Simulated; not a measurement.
# GaAs (F-43m): Yb in place of Ga, part 2 of 3

What happens around Yb in place of Ga in GaAs (F-43m)? The defect sits in a supercell of 32 host atoms, whose cell is held.

DFT PBE+U (U_eff = 6 eV on Yb 4f), scalar-relativistic, plane waves, PAW. Earlier steps stand in the parts before.

### Step 3. Charge 0: seeking the state of the open shells on a coarse mesh

Contents of input.yaml:

```yaml
crystal:
  lattice:
    - [-5.7459815546, -5.7459815546, 5.7459815546]
    - [5.7459815546, 5.7459815546, 5.7459815546]
    - [-5.7459815546, 5.7459815546, -5.7459815546]
  atoms:
    - { symbol: Yb, position: [0.25, 0.5, 0.25], spin: 1.0 }
    - { symbol: Ga, position: [0.5, 0.5, 0.0] }
    - { symbol: Ga, position: [0.25, 0.75, 0.0] }
    - { symbol: Ga, position: [0.75, 0.5, 0.75] }
    - { symbol: Ga, position: [0.5, 0.75, 0.75] }
    - { symbol: Ga, position: [0.25, 0.0, 0.75] }
    - { symbol: Ga, position: [0.0, 0.5, 0.5] }
    - { symbol: Ga, position: [0.75, 0.75, 0.5] }
    - { symbol: Ga, position: [0.5, 0.0, 0.5] }
    - { symbol: Ga, position: [0.25, 0.25, 0.5] }
    - { symbol: Ga, position: [0.0, 0.75, 0.25] }
    - { symbol: Ga, position: [0.75, 0.0, 0.25] }
    - { symbol: Ga, position: [0.5, 0.25, 0.25] }
    - { symbol: Ga, position: [0.0, 0.0, 0.0] }
    - { symbol: Ga, position: [0.75, 0.25, 0.0] }
    - { symbol: Ga, position: [0.0, 0.25, 0.75] }
    - { symbol: As, position: [0.0, 0.25, 0.0] }
    - { symbol: As, position: [0.25, 0.25, 0.75] }
    - { symbol: As, position: [0.0, 0.5, 0.75] }
    - { symbol: As, position: [0.5, 0.25, 0.5] }
    - { symbol: As, position: [0.25, 0.5, 0.5] }
    - { symbol: As, position: [0.0, 0.75, 0.5] }
    - { symbol: As, position: [0.75, 0.25, 0.25] }
    - { symbol: As, position: [0.5, 0.5, 0.25] }
    - { symbol: As, position: [0.25, 0.75, 0.25] }
    - { symbol: As, position: [0.0, 0.0, 0.25] }
    - { symbol: As, position: [0.75, 0.5, 0.0] }
    - { symbol: As, position: [0.5, 0.75, 0.0] }
    - { symbol: As, position: [0.25, 0.0, 0.0] }
    - { symbol: As, position: [0.75, 0.75, 0.75] }
    - { symbol: As, position: [0.5, 0.0, 0.75] }
    - { symbol: As, position: [0.75, 0.0, 0.5] }
basis:
  ecutwfc: 420
  xc_grid: 2
kpoints:
  mp_grid: { grid: [1, 1, 1], shift: [0.0, 0.0, 0.0] }
hamiltonian:
  xc: pbe
  hubbard: { sites: [{ species: Yb, l: f, u_eff: 6.0 }] }
scf:
  occupations: { method: gaussian, width: 0.05 }
output:
  forces: true
  stress: false
  eigenvalues: true
  populations: true
  hubbard: { sites: [{ species: Yb, l: f }] }
magnetization:
  spin_polarized: true
```

Started as:

```console
> dft run input.yaml --threads 8 --pin off --max-ram 16384MiB --backend cpu --events-out ev --progress --plain --runs-dir out
```

The log of the run:

```text
Warning: RAYON_NUM_THREADS=8 ignored (pool sized by the plan → 8); use --threads N
Yb: projections on atomic orbitals take those of the free atom [Kr 4d10] 4f14 5s2 5p6 5d0 6s2, of charge +0.00 (hamiltonian.pseudopotentials.projection_atoms); the dataset's partial waves leave at most 1.5e-4 of an orbital's norm unspanned inside its sphere
Ga: projections on atomic orbitals take those of the free atom [Ar] 3d10 4s2 4p1, of charge +0.00 (hamiltonian.pseudopotentials.projection_atoms); the dataset's partial waves leave at most 1.1e-6 of an orbital's norm unspanned inside its sphere
As: projections on atomic orbitals take those of the free atom [Ar] 3d10 4s2 4p3, of charge +0.00 (hamiltonian.pseudopotentials.projection_atoms); the dataset's partial waves leave at most 1.7e-6 of an orbital's norm unspanned inside its sphere
Engine: dft, aarch64-unknown-linux-gnu
Pseudopotentials: kind: paw
Pseudopotential: Yb, paw, valence charge 24, recommended cutoff 420 eV (normal), Yb.paw
Pseudopotential: Ga, paw, valence charge 13, recommended cutoff 420 eV (normal), Ga.paw
Pseudopotential: As, paw, valence charge 15, recommended cutoff 420 eV (normal), As.paw
Functional definition: PBE
  parameter kappa = 0.804
  parameter beta = 0.06672455060314922
  exchange = pbe_x(kappa = kappa, mu = beta*pi^2/3)
  correlation = pbe_c(beta = beta)
Crystal: 32 atoms, lattice volume = 758.844 Å³
Basis set: ecut = 420 eV, 14771 PW (Γ), exchange–correlation on 144×144×144 points (8 copies of the dense FFT grid, shifted against one another)
Bands: 276, of which v1, the nominal top of the filled ones, is band 230 counted from 1 (229 counted from 0)
Symmetry: 24 space group operations
Space group: I-43m (ITA 217), of the structure as read, at distance tolerance 9.1e-5 Å
Magnetic group: BNS 217.78 (UNI 1580), of the structure as read, at distance tolerance 9.1e-5 Å
k-points: 1
Non-local potential: Yb, projectors of the file, l = 0: 3, l = 1: 2, l = 2: 2, l = 3: 3
Non-local potential: Ga, projectors of the file, l = 0: 2, l = 1: 2, l = 2: 3, l = 3: 1
Non-local potential: As, projectors of the file, l = 0: 2, l = 1: 2, l = 2: 3, l = 3: 1
PAW form: soft (Blöchl's): semilocal exchange-correlation on the pseudo side does not see the compensation charge
PAW one-centre angular grid: Yb, 590 points (default); XC on 64 Gauss nodes
PAW one-centre angular grid: Ga, 590 points (default); XC on 64 Gauss nodes
PAW one-centre angular grid: As, 590 points (default); XC on 64 Gauss nodes
Initial density: superposition of atomic densities (chi_scale 0.1, normalization cell)
Starting moments: Σ|m| = 1 μB on 1 of 32 sites
Initial wavefunctions: pseudopotential atomic-orbital guess
Functional: x = pbe(κ = 0.804, μ = 0.2195149727645171), c = pbe(β = 0.06672455060314922)
SCF iter   1: F=—  HF=-148247.605163 eV  |F-HF|=—  |Δ(HF+E_count)|=         —  Δρ=2.62e-2 (↑2.02e-2 ↓2.62e-2)  dr2=2.00e1  dr2_m=1.03e0  M=0.166 μB ∫|m|=0.199 μB  β_m=0.30  ethr=3.10e-3  ⟨swp⟩=6.0  Hψ=1820  notcnv=0  defer=23
preconditioner: auto → Resta (q_TF=auto, 2.509 Å⁻¹)  ε∞=3.9  [insulator: Δε(μ)=0.692 eV  Ē_g=13.409 eV  σ=0.050 eV  W_gap=0.81  n_scr=200 (ndim 8)  ℏωp=23.0 eV  f_vac=0.005  D(μ)=42.14/eV (n_scr^D=380)  ε∞_Penn≈3.9]
spin=Collinear: Resta preconditioning applied to the charge; magnetization (m = ρ↑ − ρ↓) channel mixes plain (no charge-response kernel on spin).
SCF iter   2: F=—  HF=-148245.072217 eV  |F-HF|=—  |Δ(HF+E_count)|=    2.53e0  Δρ=1.82e-2 (↑1.69e-2 ↓1.82e-2)  dr2=8.82e0  dr2_m=2.58e-2  M=1.000 μB ∫|m|=1.006 μB  β_m=0.30  ethr=3.10e-3  ⟨swp⟩=3.0  Hψ=694  notcnv=0  defer=78
SCF iter   3: F=—  HF=-148245.146725 eV  |F-HF|=—  |Δ(HF+E_count)|=   7.45e-2  Δρ=2.09e-2 (↑1.06e-2 ↓2.09e-2)  dr2=7.37e0  dr2_m=5.77e-1  M=0.268 μB ∫|m|=0.282 μB  β_m=0.30  ethr=1.92e-3  ⟨swp⟩=3.0  Hψ=1139  notcnv=0  defer=78
SCF iter   4: F=—  HF=-148243.717965 eV  |F-HF|=—  |Δ(HF+E_count)|=    1.43e0  Δρ=1.11e-2 (↑3.99e-3 ↓1.11e-2)  dr2=1.01e0  dr2_m=2.53e-1  M=0.448 μB ∫|m|=0.457 μB  β_m=0.30  ethr=1.61e-3  ⟨swp⟩=2.0  Hψ=948  notcnv=0  defer=78
SCF iter   5: F=—  HF=-148244.010933 eV  |F-HF|=—  |Δ(HF+E_count)|=   2.93e-1  Δρ=2.91e-2 (↑5.91e-3 ↓2.91e-2)  dr2=1.08e1  dr2_m=9.52e-1  M=1.067 μB ∫|m|=1.100 μB  β_m=1.00  ethr=2.21e-4  ⟨swp⟩=3.0  Hψ=1141  notcnv=0  defer=78
SCF iter   6: F=—  HF=-148243.601509 eV  |F-HF|=—  |Δ(HF+E_count)|=   4.09e-1  Δρ=2.09e-2 (↑9.71e-3 ↓2.09e-2)  dr2=1.17e0  dr2_m=1.62e0  M=0.377 μB ∫|m|=0.415 μB  β_m=0.30  ethr=2.21e-4  ⟨swp⟩=3.0  Hψ=1173  notcnv=0  defer=78
SCF iter   7: F=—  HF=-148243.648683 eV  |F-HF|=—  |Δ(HF+E_count)|=   4.72e-2  Δρ=1.51e-2 (↑6.61e-3 ↓1.51e-2)  dr2=6.92e-1  dr2_m=8.18e-1  M=0.429 μB ∫|m|=0.454 μB  β_m=0.30  ethr=2.21e-4  ⟨swp⟩=2.0  Hψ=900  notcnv=0  defer=78
SCF iter   8: F=—  HF=-148243.660457 eV  |F-HF|=—  |Δ(HF+E_count)|=   1.18e-2  Δρ=1.04e-2 (↑4.76e-3 ↓1.04e-2)  dr2=2.97e-1  dr2_m=4.01e-1  M=0.504 μB ∫|m|=0.522 μB  β_m=0.30  ethr=1.51e-4  ⟨swp⟩=2.0  Hψ=738  notcnv=0  defer=78
SCF iter   9: F=—  HF=-148243.666475 eV  |F-HF|=—  |Δ(HF+E_count)|=   6.02e-3  Δρ=7.04e-3 (↑3.49e-3 ↓7.04e-3)  dr2=1.15e-1  dr2_m=1.92e-1  M=0.566 μB ∫|m|=0.582 μB  β_m=0.30  ethr=6.48e-5  ⟨swp⟩=2.0  Hψ=867  notcnv=0  defer=78
SCF iter  10: F=—  HF=-148243.667837 eV  |F-HF|=—  |Δ(HF+E_count)|=   1.36e-3  Δρ=3.23e-3 (↑3.23e-3 ↓2.72e-3)  dr2=3.51e-3  dr2_m=6.15e-2  M=0.716 μB ∫|m|=0.731 μB  β_m=0.30  ethr=2.51e-5  ⟨swp⟩=2.0  Hψ=853  notcnv=0  defer=78
[... 1 line left out ...]
SCF iter  12: F=—  HF=-148243.678145 eV  |F-HF|=—  |Δ(HF+E_count)|=   2.21e-3  Δρ=1.83e-3 (↑1.83e-3 ↓1.64e-3)  dr2=2.29e-4  dr2_m=2.10e-2  M=0.751 μB ∫|m|=0.771 μB  β_m=0.30  ethr=7.64e-7  ⟨swp⟩=3.0  Hψ=941  notcnv=0  defer=78
SCF iter  13: F=—  HF=-148243.680365 eV  |F-HF|=—  |Δ(HF+E_count)|=   2.22e-3  Δρ=1.37e-3 (↑1.37e-3 ↓1.23e-3)  dr2=1.28e-4  dr2_m=1.17e-2  M=0.759 μB ∫|m|=0.780 μB  β_m=0.30  ethr=5.00e-8  ⟨swp⟩=3.0  Hψ=936  notcnv=0  defer=78
Mixer restart at iter 13: flushing history
spin-set hold released at iteration 13 (site moments contracting): the magnetisation degrees of freedom join the quasi-Newton model from the next iteration; the mixer history was flushed
SCF iter  14: F=—  HF=-148243.681674 eV  |F-HF|=—  |Δ(HF+E_count)|=   1.31e-3  Δρ=1.19e-3 (↑9.46e-4 ↓1.19e-3)  dr2=6.08e-4  dr2_m=7.91e-3  M=0.754 μB ∫|m|=0.778 μB  β_m=0.65  ethr=2.79e-8  ⟨swp⟩=3.0  Hψ=1086  notcnv=0  defer=78
SCF iter  15: F=—  HF=-148243.686111 eV  |F-HF|=—  |Δ(HF+E_count)|=   4.44e-3  Δρ=1.06e-3 (↑7.54e-4 ↓1.06e-3)  dr2=2.81e-2  dr2_m=2.29e-4  M=0.806 μB ∫|m|=0.834 μB  β_m=0.22  ethr=2.79e-8  ⟨swp⟩=4.0  Hψ=1330  notcnv=0  defer=78  recentre
SCF iter  16: F=—  HF=-148243.682724 eV  |F-HF|=—  |Δ(HF+E_count)|=   3.39e-3  Δρ=5.59e-4 (↑5.55e-4 ↓5.59e-4)  dr2=6.48e-6  dr2_m=2.16e-3  M=0.767 μB ∫|m|=0.795 μB  β_m=0.52  ethr=2.79e-8  ⟨swp⟩=4.0  Hψ=1401  notcnv=0  defer=78
SCF iter  17: F=—  HF=-148243.683152 eV  |F-HF|=—  |Δ(HF+E_count)|=   4.28e-4  Δρ=5.86e-5 (↑1.47e-5 ↓5.86e-5)  dr2=2.04e-5  dr2_m=8.87e-6  M=0.779 μB ∫|m|=0.813 μB  β_m=0.55  ethr=1.41e-9  ⟨swp⟩=4.0  Hψ=1624  notcnv=0  defer=78
SCF iter  18: F=—  HF=-148243.683153 eV  |F-HF|=—  |Δ(HF+E_count)|=   9.30e-7  Δρ=2.84e-5 (↑6.38e-6 ↓2.84e-5)  dr2=7.40e-6  dr2_m=1.35e-6  M=0.780 μB ∫|m|=0.814 μB  β_m=0.70  ethr=1.41e-9  ⟨swp⟩=2.0  Hψ=934  notcnv=0  defer=78
SCF iter  19: F=—  HF=-148243.683154 eV  |F-HF|=—  |Δ(HF+E_count)|=   3.02e-7  Δρ=8.70e-6 (↑3.68e-6 ↓8.70e-6)  dr2=5.68e-7  dr2_m=1.81e-7  M=0.782 μB ∫|m|=0.816 μB  β_m=0.70  ethr=1.41e-9  ⟨swp⟩=2.0  Hψ=853  notcnv=0  defer=78
SCF iter  20: F=-148243.683154 eV  HF=-148243.683154 eV  |F-HF|=4.85e-8  |Δ(HF+E_count)|=   6.98e-8  Δρ=2.62e-6 (↑2.62e-6 ↓2.59e-6)  dr2=1.11e-8  dr2_m=4.47e-8  M=0.783 μB ∫|m|=0.817 μB  ethr=2.18e-11  ⟨swp⟩=11.0  Hψ=3775  notcnv=0
SCF 1 converged in 20 iterations: F = -148243.683154 eV  dr2 = 1.11e-8
SCF converged after 20 iterations
Magnetization: 0.7829 μB (229.8914 up, 229.1086 down)
Absolute magnetization: 0.8131 μB (∫|ρ↑−ρ↓|, with the PAW one-centre terms)
Spin contamination: 0.0003 ħ² per cell (⟨S²⟩ above its minimum at these occupations)
Per-site moments (μB) at R_I (Å): [(0.07672402173182662, 1.0263342366668329), (0.002518035427838175, 1.0263342366668329), (0.0025180354278378997, 1.0263342366668329), (0.0019406585292231797, 1.0263342366668329), (0.002518035427837827, 1.0263342366668329), (0.0019406585292232512, 1.0263342366668329), (0.002518035427838091, 1.0263342366668329), (0.002518035427837912, 1.0263342366668329), (0.0025180354278381907, 1.0263342366668329), (0.00251803542783784, 1.0263342366668329), (0.0025180354278377067, 1.0263342366668329), (0.00194065852922322, 1.0263342366668329), (0.002518035427837795, 1.0263342366668329), (0.002518035427838261, 1.0263342366668329), (0.0025180354278377935, 1.0263342366668329), (0.00251803542783785, 1.0263342366668329), (0.025855684078122682, 1.0263342366668329), (0.020504532365238446, 1.0263342366668329), (0.020504532365238616, 1.0263342366668329), (0.020504532365238498, 1.0263342366668329), (0.025855684078122894, 1.0263342366668329), (0.02050453236523854, 1.0263342366668329), (0.020504532365238425, 1.0263342366668329), (0.025855684078122724, 1.0263342366668329), (0.025855684078122918, 1.0263342366668329), (0.02050453236523881, 1.0263342366668329), (0.020504532365238613, 1.0263342366668329), (0.020504532365238644, 1.0263342366668329), (0.020504532365238533, 1.0263342366668329), (0.020504532365238682, 1.0263342366668329), (0.020504532365238692, 1.0263342366668329), (0.020504532365238547, 1.0263342366668329)]
Free energy (F): -148243.683154 eV
Harris-Foulkes:  -148243.683154 eV  (|F-HF|=4.85e-8)
Internal energy: -148243.638012 eV  (E = F + TS)
E sigma→0 (E₀):  -148243.660583 eV
Entropy (-TS):   -0.045141 eV (-1.411 meV/atom)
Fermi energy:    7.805889 eV
--- Per-component energies (eV) ---
  E_band       = -5088.909014
  E_kinetic    = 3757.129302
  E_local      = -68569.328333  (includes V_loc(G=0)·N_el)
  E_nonlocal   = -3799.169439
  E_hartree    = 34137.168955
  E_xc         = -2464.579184
  E_vxc        = -2338.832579  (∫ρ·V_xc dr)
  E_hubbard    = 0.405813  (on-site DFT+U / exact-exchange correction)
  E_vhub       = -40.775702  (the Hubbard potential's part of the band-sum identity)
  E_paw        = -66568.566447  (= ΣΔE_a)
  E_vpaw       = -2372.257603  (= ΣTr[D̂ρ^β])
  E_aug_tail   = -0.001615  (compensation charges beyond the density's cutoff)
  E_ewald      = -44736.697064
  E_smearing   = -0.045141  (= −TS)
  E_closure    = 0.000000  (closes the sum)
  Σ components = -148243.683154   (vs F -148243.683154, Δ=0.00e0)
--- Forces (eV/Å), atoms counted from 1 ---
  atom   1  Yb    -0.00000000     0.00000000     0.00000000
  atom   2  Ga    -0.19493154     0.03532408    -0.03532408
  atom   3  Ga    -0.03532408     0.19493154    -0.03532408
  atom   4  Ga     0.00000000     0.00000000    -0.00000000
  atom   5  Ga     0.03532408    -0.03532408    -0.19493154
  atom   6  Ga    -0.00000000    -0.00000000     0.00000000
  atom   7  Ga    -0.19493154    -0.03532408     0.03532408
  atom   8  Ga     0.03532408    -0.19493154    -0.03532408
  atom   9  Ga     0.19493154    -0.03532408    -0.03532408
  atom  10  Ga     0.03532408     0.19493154     0.03532408
  atom  11  Ga    -0.03532408    -0.03532408     0.19493154
  atom  12  Ga    -0.00000000    -0.00000000     0.00000000
  atom  13  Ga     0.03532408     0.03532408     0.19493154
  atom  14  Ga     0.19493154     0.03532408     0.03532408
  atom  15  Ga    -0.03532408    -0.19493154     0.03532408
  atom  16  Ga    -0.03532408     0.03532408    -0.19493154
  atom  17  As     1.41772780    -1.41772780    -1.41772780
  atom  18  As    -0.03484534    -0.04650634    -0.03484534
  atom  19  As     0.04650634     0.03484534    -0.03484534
  atom  20  As    -0.04650634     0.03484534     0.03484534
  atom  21  As    -1.41772780     1.41772780    -1.41772780
  atom  22  As    -0.03484534     0.04650634     0.03484534
  atom  23  As    -0.03484534    -0.03484534    -0.04650634
  atom  24  As    -1.41772780    -1.41772780     1.41772780
  atom  25  As     1.41772780     1.41772780     1.41772780
  atom  26  As     0.03484534     0.03484534    -0.04650634
  atom  27  As     0.04650634    -0.03484534     0.03484534
  atom  28  As    -0.03484534     0.03484534     0.04650634
  atom  29  As     0.03484534    -0.04650634     0.03484534
  atom  30  As    -0.04650634    -0.03484534    -0.03484534
  atom  31  As     0.03484534     0.04650634    -0.03484534
  atom  32  As     0.03484534    -0.03484534     0.04650634
  max |Σ_I F_I| component: 5.69e-16 eV/Å
--- Band table (eV) ---
  k-point 0 ↑: bands = ["-41.3129", "-27.2521", "-27.2521", "-27.2520", "-27.2520", "-27.2520", "-27.2520", "-27.2517", "-27.2517", "-27.2517", "-27.2515", "-27.2515", "-27.2515", "-27.2495", "-27.2491", "-27.2491", "-27.2489", "-27.2489", "-27.2489", "-27.2486", "-27.2486", "-27.2486", "-27.2485", "-27.2485", "-27.2485", "-27.2447", "-27.2447", "-27.2446", "-27.2446", "-27.2446", "-27.2445", "-27.2445", "-27.2445", "-27.2443", "-27.2443", "-27.2443", "-27.2443", "-27.2402", "-27.2402", "-27.2402", "-27.2401", "-27.2401", "-27.2399", "-27.2399", "-27.2399", "-27.2399", "-27.2395", "-27.2395", "-27.2395", "-27.2380", "-27.2380", "-27.2380", "-27.2378", "-27.2378", "-27.2378", "-27.2377", "-27.2377", "-27.2377", "-27.2376", "-27.2376", "-27.2376", "-26.7896", "-26.7896", "-26.7896", "-26.7896", "-26.7896", "-26.7895", "-26.7895", "-26.7895", "-26.7435", "-26.7435", "-26.7435", "-26.7427", "-26.7427", "-26.7422", "-26.7422", "-26.7422", "-26.7415", "-26.7415", "-26.7415", "-26.7358", "-14.0625", "-14.0625", "-14.0625", "-7.0332", "-7.0332", "-7.0332", "-7.0115", "-7.0115", "-7.0115", "-7.0055", "-7.0055", "-7.0040", "-7.0040", "-7.0040", "-6.9953", "-6.9720", "-6.9720", "-6.9720", "-6.9400", "-6.9400", "-6.9400", "-6.9300", "-6.9300", "-6.9300", "-6.9267", "-6.9260", "-6.9260", "-6.9260", "-6.9225", "-6.9225", "-6.9225", "-6.9220", "-6.9220", "-6.9204", "-6.9204", "-6.9204", "-6.9165", "-6.9165", "-6.9161", "-6.9161", "-6.9161", "-6.9159", "-6.9102", "-6.9102", "-6.9102", "-6.9000", "-6.9000", "-6.8963", "-6.8963", "-6.8963", "-6.8904", "-6.8869", "-6.8847", "-6.8847", "-6.8812", "-6.8812", "-6.8812", "-6.8793", "-6.8793", "-6.8793", "-6.8785", "-6.8785", "-6.8785", "-6.8761", "-6.8761", "-6.8757", "-6.8690", "-6.8683", "-6.8683", "-6.8683", "-6.8674", "-6.8674", "-6.8674", "-6.8668", "-6.8668", "-6.8668", "-6.8596", "-6.8596", "-4.5131", "-3.0841", "-3.0841", "-3.0810", "-3.0810", "-3.0810", "-3.0801", "-3.0801", "-3.0801", "-2.8734", "-2.8734", "-2.8734", "-2.4871", "-2.1626", "-2.1626", "-2.1626", "1.2001", "1.2001", "1.4241", "2.2728", "2.2728", "2.2728", "2.2906", "2.2906", "2.3104", "2.3104", "2.3104", "2.4083", "2.4083", "2.4083", "4.3070", "4.6248", "4.6248", "4.6248", "4.6280", "4.6280", "4.6340", "4.6340", "4.6340", "4.9082", "4.9082", "4.9082", "5.2785", "5.2785", "5.2785", "5.5078", "5.6585", "5.6585", "5.6585", "6.5815", "6.5815", "6.5815", "6.5959", "6.5959", "6.6456", "6.6598", "6.6598", "6.6598", "6.7877", "6.7877", "6.7877", "7.1120", "7.1171", "7.1171", "7.1171", "7.2410", "7.2410", "7.2410", "7.7424", "7.7424", "7.7424", "8.2248", "9.2549", "9.2549", "9.4317", "9.4317", "9.4317", "9.6889", "10.2922", "10.2922", "10.3861", "10.3861", "10.3861", "10.4415", "10.4415", "10.4415", "10.6255", "10.6255", "10.6255", "11.7510", "11.7510", "11.7510", "12.2185", "12.5521", "12.5521", "12.5521", "12.6221", "12.6221", "13.2789", "13.2789", "13.2789", "13.2924", "13.2924", "13.2924", "13.3411", "13.3411", "13.3461", "13.3461", "13.3461", "13.3478", "13.3478", "13.3478", "13.3634", "13.3950", "13.3950", "13.3950", "13.4679"]
[... 1 line left out ...]
Occupation matrices written to <dir>
--- Löwdin populations: 32 sites ---
  site symbol       q [e]    m [muB]
     0     Yb     23.9875     0.1085
     1     Ga     12.9189     0.0014
     2     Ga     12.9189     0.0014
     3     Ga     12.9408    -0.0013
     4     Ga     12.9189     0.0014
     5     Ga     12.9408    -0.0013
     6     Ga     12.9189     0.0014
     7     Ga     12.9189     0.0014
     8     Ga     12.9189     0.0014
     9     Ga     12.9189     0.0014
    10     Ga     12.9189     0.0014
    11     Ga     12.9408    -0.0013
    12     Ga     12.9189     0.0014
    13     Ga     12.9189     0.0014
    14     Ga     12.9189     0.0014
    15     Ga     12.9189     0.0014
    16     As     15.0741     0.0459
    17     As     15.0176     0.0391
    18     As     15.0176     0.0391
    19     As     15.0176     0.0391
    20     As     15.0741     0.0459
    21     As     15.0176     0.0391
    22     As     15.0176     0.0391
    23     As     15.0741     0.0459
    24     As     15.0741     0.0459
    25     As     15.0176     0.0391
    26     As     15.0176     0.0391
    27     As     15.0176     0.0391
    28     As     15.0176     0.0391
    29     As     15.0176     0.0391
    30     As     15.0176     0.0391
    31     As     15.0176     0.0391
  spilling = 0.001429 (of n_electrons = 459.000000)
--- Occupation matrices: 1 shell (run DFT+U table (all-electron-ortho-atomic); ε = 4.32e-3) ---
  Yb0 f_4F: site group Td (-43m)
  Yb0 f_4F up     Tr n = 6.9598  λ = 0.989 0.995 0.995 0.995 0.996 0.996 0.996  [xyz 1.00 (A1 1.00) A1(1.00) | 6× z3 0.17 (T1 0.50) T1(0.50)]
  Yb0 f_4F dn     Tr n = 6.9027  λ = 0.976 0.976 0.976 0.989 0.996 0.996 0.996  [3× z3 0.33 (T2 1.00) T2(1.00) | xyz 1.00 (A1 1.00) A1(1.00) | 3× z(x2-y2) 0.33 (T1 1.00) T1(1.00)]
  Tr n, λ and their labels are of the run-group-symmetrised matrices; stabiliser: 24 of 48 elements of G0×{1,Θ} (closed), max defect 5.5e-15 at τ = 9.2e-4
```

Run time: 16 s. Hardware: 8 threads of Arm Neoverse V1, shared host; peak memory 1.7 GiB.

Result: free energy -148243.683 eV, no gap on the mesh, cell moment 0.78 μB.

[end of part 2 of 3]
